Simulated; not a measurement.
**SiO2: response to strain**

SiO2 is deformed so: equal xx and yy strain of +2 %. What stress and forces result, by LAPW, PAW and all-electron datasets made for the crystal?

Program: an electronic-structure code. Level of theory: DFT PBEsol, scalar-relativistic. These are calculated values, not measurements.

## 1. Starting point

The structure is tetragonal, space group I-42d (No. 122). The conventional cell has a = 4.748 Å, b = 4.748 Å, c = 7.488 Å, α = 90.00°, β = 90.00°, γ = 90.00°. Around Si (site symmetry -4) lie 4 O at 1.62 Å. O (site symmetry 2) is surrounded by 2 Si at 1.62 Å.

Coordinates:

```cif
data_structure
_symmetry_space_group_name_H-M 'P 1'
_symmetry_Int_Tables_number 1
_cell_length_a 5.0289
_cell_length_b 5.0289
_cell_length_c 5.0289
_cell_angle_alpha 123.661
_cell_angle_beta 123.661
_cell_angle_gamma 83.768
_cell_volume 84.41
loop_
_atom_site_label
_atom_site_type_symbol
_atom_site_fract_x
_atom_site_fract_y
_atom_site_fract_z
_atom_site_occupancy
Si1 Si 0.00000 0.00000 0.00000 1
Si2 Si 0.75000 0.25000 0.50000 1
O1 O 0.99838 0.62500 0.87338 1
O2 O 0.37500 0.24838 0.37338 1
O3 O 0.75162 0.12500 0.12662 1
O4 O 0.87500 0.00162 0.62662 1
```

Atoms are numbered in the order of the input: Si1, Si2, O3, O4, O5, O6.

## 2. The deformed structure

Space group I-42d before, I-42d after.

## 3. All-electron LAPW

input.yaml reads:

```yaml
crystal:
  lattice:
    - [-2.421531, 2.421531, 3.744]
    - [2.421531, -2.421531, 3.744]
    - [2.421531, 2.421531, -3.744]
  atoms:
    - { symbol: Si, position: [0.0, 0.0, 0.0] }
    - { symbol: Si, position: [0.75, 0.25, 0.5] }
    - { symbol: O, position: [0.99838, 0.625, 0.87338] }
    - { symbol: O, position: [0.375, 0.24838, 0.37338] }
    - { symbol: O, position: [0.75162, 0.125, 0.12662] }
    - { symbol: O, position: [0.875, 0.00162, 0.62662] }
kpoints:
  mp_grid: { grid: [7, 7, 7] }
  band_path:
    path:
      - [0.0, 0.0, 0.0]
      - [0.0, 0.0, 0.5]
      - [0.25, 0.25, 0.25]
      - [0.0, 0.5, 0.0]
      - [0.0, 0.0, 0.0]
      - [0.5, 0.5, -0.5]
      - [0.3545799416, 0.6454200584, -0.3545799416]
      - [-0.3545799416, 0.3545799416, 0.3545799416]
      - [0.0, 0.0, 0.0]
    npoints: 5
scf:
  occupations: { method: fermi_dirac, width: 0.03 }
hamiltonian:
  xc: pbesol
  pseudopotentials: { kind: all_electron, lapw: { basis_error: 0.001 } }
output:
  forces: true
  stress: true
  eigenvalues: true
```

Started as:

```
$ dft run input.yaml --threads 2 --pin off --max-ram 8192MiB --backend cpu --events-out ev --progress --plain --runs-dir out
```

The program printed:

```text
LAPW: plane waves up to 11.818 Å⁻¹, error target 1.0e-3 eV per atom; small_component_spin mean_spin; O in spheres of 0.794 Å, 8 of its electrons in bands, Dirac shells []; Si in spheres of 0.849 Å, 12 of its electrons in bands, Dirac shells []
Engine: dft
Pseudopotentials: kind: all_electron
Pseudopotential: Si, LAPW, valence charge 12, Koelling and Harmon's equation, gaussian nucleus
Pseudopotential: O, LAPW, valence charge 8, Koelling and Harmon's equation, gaussian nucleus
Functional definition: PBEsol
  exchange = pbesol_x
  correlation = pbesol_c
Crystal: 6 atoms, lattice volume = 87.816 Å³
Basis set: ecut = 532.1155173413705 eV, 2431 PW (Γ), exchange–correlation at level 2
Bands: 34, of which v1, the nominal top of the filled ones, is band 28 counted from 1 (27 counted from 0)
Symmetry: 8 space group operations
Space group: I-42d (ITA 122), of the structure as read, at distance tolerance 4.4e-5 Å
k-points: 40 of 343 (time reversal used)
Non-local potential: Si, projectors of the file, none
Non-local potential: O, projectors of the file, none
Initial density: superposition of atomic densities (chi_scale 0.1, normalization cell, long waves kept (reshape's long-wave potential 0.06 eV rms))
Initial wavefunctions: plane waves of lowest kinetic energy (no species holds an atomic orbital)
Functional: x = pbesol(κ = 0.804, μ = 0.12345679012345678), c = pbesol(β = 0.046)
iter 1 solved again at ethr=2.33e-2 eV; its pass at ethr=1.00e-1 eV (dr2=1.31e1 eV) is discarded
SCF iter   1: F=—  HF=-23935.697733 eV  |F-HF|=—  |Δ(HF+E_count)|=         —  Δρ=1.25e-1  dr2=1.31e1  ethr=2.33e-2  ⟨swp⟩=2.0  Hψ=9681  notcnv=0
preconditioner: auto → Resta (q_TF=auto, 2.531 Å⁻¹)  ε∞=2.6  [insulator: Δε(μ)=7.610 eV  Ē_g=17.848 eV  σ=0.030 eV  W_gap=1.00  n_scr=22 (ndim 8)  ℏωp=22.4 eV  f_vac=0.226  D(μ)=0.00/eV (n_scr^D=0)  ε∞_Penn≈2.6]
iter 2 solved again at ethr=6.43e-4 eV; its pass at ethr=2.33e-2 eV (dr2=3.60e-1 eV) is discarded
SCF iter   2: F=—  HF=-23930.102351 eV  |F-HF|=—  |Δ(HF+E_count)|=    5.60e0  Δρ=2.82e-2  dr2=3.61e-1  ethr=6.43e-4  ⟨swp⟩=2.7  Hψ=7428  notcnv=0
SCF iter   3: F=—  HF=-23929.936450 eV  |F-HF|=—  |Δ(HF+E_count)|=         —  Δρ=2.08e-2  dr2=3.65e-1  ethr=6.43e-4  ⟨swp⟩=2.9  Hψ=4201  notcnv=0
the basis was enlarged: its passes take 555.6 KiB over the memory plan, 2 of 2 planned eigensolver slots
SCF iter   4: F=—  HF=-23929.911907 eV  |F-HF|=—  |Δ(HF+E_count)|=   2.45e-2  Δρ=3.36e-3  dr2=8.30e-3  ethr=6.43e-4  ⟨swp⟩=2.0  Hψ=4120  notcnv=0
SCF iter   5: F=—  HF=-23929.917861 eV  |F-HF|=—  |Δ(HF+E_count)|=   5.95e-3  Δρ=5.66e-4  dr2=4.59e-4  ethr=1.48e-5  ⟨swp⟩=3.0  Hψ=4265  notcnv=0
SCF iter   6: F=—  HF=-23929.918479 eV  |F-HF|=—  |Δ(HF+E_count)|=   6.19e-4  Δρ=1.01e-4  dr2=1.25e-5  ethr=8.19e-7  ⟨swp⟩=3.0  Hψ=4550  notcnv=0
SCF iter   7: F=—  HF=-23929.918491 eV  |F-HF|=—  |Δ(HF+E_count)|=   1.19e-5  Δρ=1.82e-5  dr2=3.67e-7  ethr=2.24e-8  ⟨swp⟩=3.0  Hψ=4361  notcnv=0
SCF iter   8: F=-23929.918492 eV  HF=-23929.918492 eV  |F-HF|=1.12e-7  |Δ(HF+E_count)|=   1.17e-6  Δρ=7.51e-6  dr2=5.81e-8  ethr=6.56e-10  ⟨swp⟩=3.0  Hψ=4367  notcnv=0
SCF 1 converged in 8 iterations: F = -23929.918492 eV  dr2 = 5.81e-8
NSCF: frozen V_eff on 41 k-points
SCF converged after 8 iterations
Free energy (F): -23929.918492 eV
Harris-Foulkes:  -23929.918492 eV  (|F-HF|=1.12e-7)
Internal energy: -23929.918492 eV  (E = F + TS)
E sigma→0 (E₀):  -23929.918492 eV
Fermi energy:    4.275517 eV
--- Per-component energies (eV) ---
  E_band       = -5723.786111
  E_kinetic    = 23944.593698
  E_xc         = -2016.160924
  E_electrostatic = -45858.351266  (all electrons and nuclei)
  E_smearing   = -0.000000  (= −TS)
  E_closure    = 0.000000  (closes the sum)
  E_atoms      = -23880.500076  (free atoms, spherical and without spin; not in F)
  Σ components = -23929.918492   (vs F -23929.918492, Δ=0.00e0)
  Basis errors (estimates in eV, not in F): energy 5.4e-4 per atom: plane waves 5.0e-4 (3.2e-4 summed), levels above the bands 1.3e-125, relativity 4.9e-8, radial functions 4.3e-5, core shells 5.7e-11; eigenvalues (radial functions only) 9.9e-6; not estimated: angular momenta, meshes, grids; target (lapw.basis_error) 1.0e-3; muffin-tin radii O 0.794 Å, Si 0.849 Å
--- Forces (eV/Å), atoms counted from 1 ---
  atom   1  Si     0.00000000     0.00000000     0.00000000
  atom   2  Si     0.00000000    -0.00000000     0.00000000
  atom   3  O      0.00000000    -0.51510551     0.00000000
  atom   4  O     -0.51510551    -0.00000000     0.00000000
  atom   5  O      0.00000000     0.51510551     0.00000000
  atom   6  O      0.51510551     0.00000000     0.00000000
  max |Σ_I F_I| component: 1.11e-16 eV/Å
--- Stress (GPa, compression-positive) ---
       -4.821472       0.000000       0.000000
        0.000000      -4.821472       0.000000
        0.000000       0.000000      -5.810462
  P = ⅓ Tr σ = -5.1511 GPa (-51.511 kbar)
--- Band table (eV; the first three rows and the last of 40) ---
  k-point 0: bands = ["-500.1393", "-500.1393", "-500.1393", "-500.1393", "-130.3225", "-130.3223", "-86.6272", "-86.6272", "-86.6265", "-86.6265", "-86.6177", "-86.6169", "-17.4435", "-15.4086", "-15.4086", "-15.3733", "-7.3227", "-3.8129", "-3.8129", "-3.4862", "-1.0407", "-0.4882", "0.0667", "0.0667", "0.1237", "0.3173", "1.3585", "1.3585", "7.1018", "9.8210", "12.3314", "12.3383", "12.3383", "12.7643"]
  k-point 1: bands = ["-500.1393", "-500.1393", "-500.1393", "-500.1393", "-130.3225", "-130.3224", "-86.6272", "-86.6272", "-86.6266", "-86.6266", "-86.6177", "-86.6170", "-17.3588", "-15.5356", "-15.4177", "-15.3839", "-7.1377", "-4.0162", "-3.7135", "-3.3695", "-1.1110", "-0.4167", "-0.2424", "0.0320", "0.0761", "0.4822", "1.3231", "1.3261", "7.5633", "10.1072", "11.5524", "12.1312", "12.5777", "12.7123"]
  k-point 2: bands = ["-500.1393", "-500.1393", "-500.1393", "-500.1393", "-130.3224", "-130.3224", "-86.6271", "-86.6271", "-86.6267", "-86.6267", "-86.6176", "-86.6171", "-17.1153", "-15.8669", "-15.4367", "-15.4120", "-6.6328", "-4.4888", "-3.4610", "-3.1952", "-1.2586", "-0.6983", "-0.3232", "-0.2322", "0.1955", "0.6930", "1.2314", "1.2529", "8.6761", "10.7741", "11.0216", "11.6398", "12.3750", "12.8123"]
  k-point 39: bands = ["-500.1393", "-500.1393", "-500.1393", "-500.1393", "-130.3224", "-130.3224", "-86.6273", "-86.6272", "-86.6265", "-86.6265", "-86.6174", "-86.6173", "-16.5872", "-16.4945", "-15.4483", "-15.4389", "-5.4311", "-5.2153", "-3.2718", "-3.2001", "-1.0953", "-0.8280", "-0.6177", "-0.1897", "-0.0986", "0.0711", "1.1857", "1.2429", "10.1361", "10.2767", "10.6396", "10.8402", "12.7974", "12.8940"]
```

Wall time 1.9 min (2 threads of Arm Neoverse V1, shared host); peak memory 0.71 GiB.

Result: pressure -5.15 GPa; gap 5.74 eV, direct at Γ; largest force 0.515 eV/Å.

## 4. PAW with frozen cores

input.yaml reads:

```yaml
crystal:
  lattice:
    - [-2.421531, 2.421531, 3.744]
    - [2.421531, -2.421531, 3.744]
    - [2.421531, 2.421531, -3.744]
  atoms:
    - { symbol: Si, position: [0.0, 0.0, 0.0] }
    - { symbol: Si, position: [0.75, 0.25, 0.5] }
    - { symbol: O, position: [0.99838, 0.625, 0.87338] }
    - { symbol: O, position: [0.375, 0.24838, 0.37338] }
    - { symbol: O, position: [0.75162, 0.125, 0.12662] }
    - { symbol: O, position: [0.875, 0.00162, 0.62662] }
kpoints:
  mp_grid: { grid: [7, 7, 7] }
scf:
  occupations: { method: fermi_dirac, width: 0.03 }
hamiltonian:
  xc: pbesol
  pseudopotentials: { kind: paw }
output:
  forces: true
  stress: true
  eigenvalues: true
  efg: { contact_densities: true }
```

Started as:

```
$ dft run input.yaml --threads 2 --pin off --max-ram 8192MiB --backend cpu --events-out ev --progress --plain --runs-dir out
```

The program printed:

```text
[... 1 set-up line as earlier in the session ...]
Pseudopotentials: kind: paw
Pseudopotential: Si, paw, valence charge 4, recommended cutoff 420 eV (normal)
Pseudopotential: O, paw, valence charge 6, recommended cutoff 420 eV (normal)
[... 3 set-up lines as earlier in the session ...]
Crystal: 6 atoms, lattice volume = 87.816 Å³
Basis set: ecut = 420 eV, 1745 PW (Γ), exchange–correlation on 72×72×72 points (8 copies of the dense FFT grid, shifted against one another)
Bands: 22, of which v1, the nominal top of the filled ones, is band 16 counted from 1 (15 counted from 0)
[... 2 set-up lines as earlier in the session ...]
k-points: 40 of 343 (time reversal used)
Non-local potential: Si, projectors of the file, l = 0: 2, l = 1: 2, l = 2: 2
Non-local potential: O, projectors of the file, l = 0: 2, l = 1: 2, l = 2: 1
PAW form: soft (Blöchl's): semilocal exchange-correlation on the pseudo side does not see the compensation charge
PAW frozen core: Si, regenerated for the run's functional, and the local potential with it (the file was generated under x = pbe(κ = 0.804, μ = 0.2195149727645171), c = pbe(β = 0.06672455060314922))
PAW frozen core: O, regenerated for the run's functional, and the local potential with it (the file was generated under x = pbe(κ = 0.804, μ = 0.2195149727645171), c = pbe(β = 0.06672455060314922))
PAW one-centre angular grid: Si, 110 points (default); XC on 64 Gauss nodes
PAW one-centre angular grid: O, 110 points (default); XC on 64 Gauss nodes
Initial density: superposition of atomic densities (neutral atoms: chi_scale 0, normalization atom), corrected by the library's trained network
Initial wavefunctions: pseudopotential atomic-orbital guess
[... 1 set-up line as earlier in the session ...]
SCF iter   1: F=—  HF=-3493.181670 eV  |F-HF|=—  |Δ(HF+E_count)|=         —  Δρ=1.03e-2  dr2=7.07e-2  ethr=1.77e-3  ⟨swp⟩=7.0  Hψ=5210  notcnv=0  defer=1
preconditioner: auto → none  [insulator: Δε(μ)=5.629 eV  Ē_g=16.143 eV  σ=0.030 eV  W_gap=1.00  n_scr=14 (ndim 8)  ℏωp=22.4 eV  f_vac=0.216  D(μ)=0.00/eV (n_scr^D=0)  ε∞_Penn≈2.9]
SCF iter   2: F=—  HF=-3493.166011 eV  |F-HF|=—  |Δ(HF+E_count)|=   1.57e-2  Δρ=4.02e-3  dr2=9.04e-3  ethr=2.21e-4  ⟨swp⟩=2.2  Hψ=1889  notcnv=0  defer=75
SCF iter   3: F=—  HF=-3493.163339 eV  |F-HF|=—  |Δ(HF+E_count)|=   2.67e-3  Δρ=5.01e-4  dr2=7.78e-5  ethr=2.83e-5  ⟨swp⟩=2.0  Hψ=1450  notcnv=0  defer=35
automatic band count: iteration 3 solves 21 bands in place of 22: the levels show a gap, and the empty bands left out lie too high to hold charge; the band table lists the bands solved (type scf.n_extra_bands for more)
SCF iter   4: F=—  HF=-3493.163609 eV  |F-HF|=—  |Δ(HF+E_count)|=   2.70e-4  Δρ=7.70e-5  dr2=2.27e-6  ethr=2.43e-7  ⟨swp⟩=2.0  Hψ=1466  notcnv=0  defer=35
SCF iter   5: F=—  HF=-3493.163611 eV  |F-HF|=—  |Δ(HF+E_count)|=   1.59e-6  Δρ=2.96e-5  dr2=2.53e-7  ethr=7.09e-9  ⟨swp⟩=2.2  Hψ=1238  notcnv=0  defer=35
SCF iter   6: F=-3493.163611 eV  HF=-3493.163611 eV  |F-HF|=1.26e-9  |Δ(HF+E_count)|=   1.06e-7  Δρ=1.72e-6  dr2=1.14e-9  ethr=3.13e-10  ⟨swp⟩=9.5  Hψ=3962  notcnv=0
SCF 1 converged in 6 iterations: F = -3493.163611 eV  dr2 = 1.14e-9
SCF converged after 6 iterations
Free energy (F): -3493.163611 eV
Harris-Foulkes:  -3493.163611 eV  (|F-HF|=1.26e-9)
Internal energy: -3493.163611 eV  (E = F + TS)
E sigma→0 (E₀):  -3493.163611 eV
Fermi energy:    3.676111 eV
--- Per-component energies (eV) ---
  E_band       = -180.927767
  E_kinetic    = 796.836298
  E_local      = -2212.216989  (includes V_loc(G=0)·N_el)
  E_nonlocal   = 240.657349
  E_hartree    = 807.361795
  E_xc         = -401.897231
  E_vxc        = -469.105287  (∫ρ·V_xc dr)
  E_paw        = -1610.696471  (= ΣΔE_a)
  E_vpaw       = -151.832381  (= ΣTr[D̂ρ^β])
  E_aug_tail   = 0.010216  (compensation charges beyond the density's cutoff)
  E_ewald      = -1113.422849
  E_core_change = 0.204273  (= ΣΔE_core)
  E_smearing   = -0.000000  (= −TS)
  E_closure    = -0.000000  (closes the sum)
  Σ components = -3493.163611   (vs F -3493.163611, Δ=0.00e0)
--- Forces (eV/Å), atoms counted from 1 ---
  atom   1  Si     0.00000000    -0.00000000     0.00000000
  atom   2  Si     0.00000000     0.00000000     0.00000000
  atom   3  O     -0.00000000    -0.51008574     0.00000000
  atom   4  O     -0.51008574     0.00000000     0.00000000
  atom   5  O     -0.00000000     0.51008574    -0.00000000
  atom   6  O      0.51008574     0.00000000     0.00000000
  max |Σ_I F_I| component: 1.73e-17 eV/Å
--- Stress (GPa, compression-positive) ---
       -4.759126      -0.000000      -0.000000
       -0.000000      -4.759126       0.000000
        0.000000       0.000000      -5.740381
  P = ⅓ Tr σ = -5.0862 GPa (-50.862 kbar)
--- PAW observables at the nuclei: V_zz in 10²¹ V/m², potentials from the cell's mean, atoms counted from 1 ---
  atom   1  Si V_zz =    -0.369488   η = 0.0000   by run symmetry: allowed
            electrostatic potential = -1353.168889 V   contact ρ = 12752.427029 e/Å³
  atom   2  Si V_zz =    -0.369488   η = 0.0000   by run symmetry: allowed
            electrostatic potential = -1353.168889 V   contact ρ = 12752.427029 e/Å³
  atom   3  O  V_zz =    +9.298394   η = 0.3176   by run symmetry: allowed
            electrostatic potential = -617.241765 V   contact ρ = 2140.630860 e/Å³
  atom   4  O  V_zz =    +9.298394   η = 0.3176   by run symmetry: allowed
            electrostatic potential = -617.241765 V   contact ρ = 2140.630860 e/Å³
  atom   5  O  V_zz =    +9.298394   η = 0.3176   by run symmetry: allowed
            electrostatic potential = -617.241765 V   contact ρ = 2140.630860 e/Å³
  atom   6  O  V_zz =    +9.298394   η = 0.3176   by run symmetry: allowed
            electrostatic potential = -617.241765 V   contact ρ = 2140.630860 e/Å³
--- Band table (eV; the first three rows and the last of 40) ---
  k-point 0: bands = ["-18.0416", "-16.0053", "-16.0053", "-15.9703", "-7.9168", "-4.4070", "-4.4070", "-4.0803", "-1.6343", "-1.0826", "-0.5265", "-0.5265", "-0.4696", "-0.2752", "0.7639", "0.7639", "6.4976", "9.2305", "11.7291", "11.7412", "11.7412"]
  k-point 1: bands = ["-17.9569", "-16.1325", "-16.0144", "-15.9808", "-7.7317", "-4.6103", "-4.3077", "-3.9633", "-1.7044", "-1.0109", "-0.8353", "-0.5615", "-0.5170", "-0.1103", "0.7284", "0.7315", "6.9589", "9.5165", "10.9541", "11.5322", "11.9881"]
  k-point 2: bands = ["-17.7133", "-16.4640", "-16.0334", "-16.0089", "-7.2267", "-5.0827", "-4.0549", "-3.7890", "-1.8523", "-1.2916", "-0.9171", "-0.8262", "-0.3983", "0.0999", "0.6370", "0.6587", "8.0711", "10.1831", "10.4259", "11.0421", "11.7836"]
  k-point 39: bands = ["-17.1850", "-17.0922", "-16.0450", "-16.0356", "-6.0243", "-5.8086", "-3.8660", "-3.7941", "-1.6892", "-1.4218", "-1.2113", "-0.7833", "-0.6921", "-0.5225", "0.5913", "0.6486", "9.5344", "9.6761", "10.0488", "10.2496", "12.1927"]
```

It took 4.5 s on 2 threads of Arm Neoverse V1, shared host; peak memory 0.35 GiB.

In short: pressure -5.09 GPa; gap on the k mesh 5.73 eV (an odd mesh misses the zone boundary); largest force 0.510 eV/Å; Vzz Si1 -0.37 (η = 0.00), O3 9.30 (η = 0.32) (10²¹ V/m²).

[end of part 1 of 2]
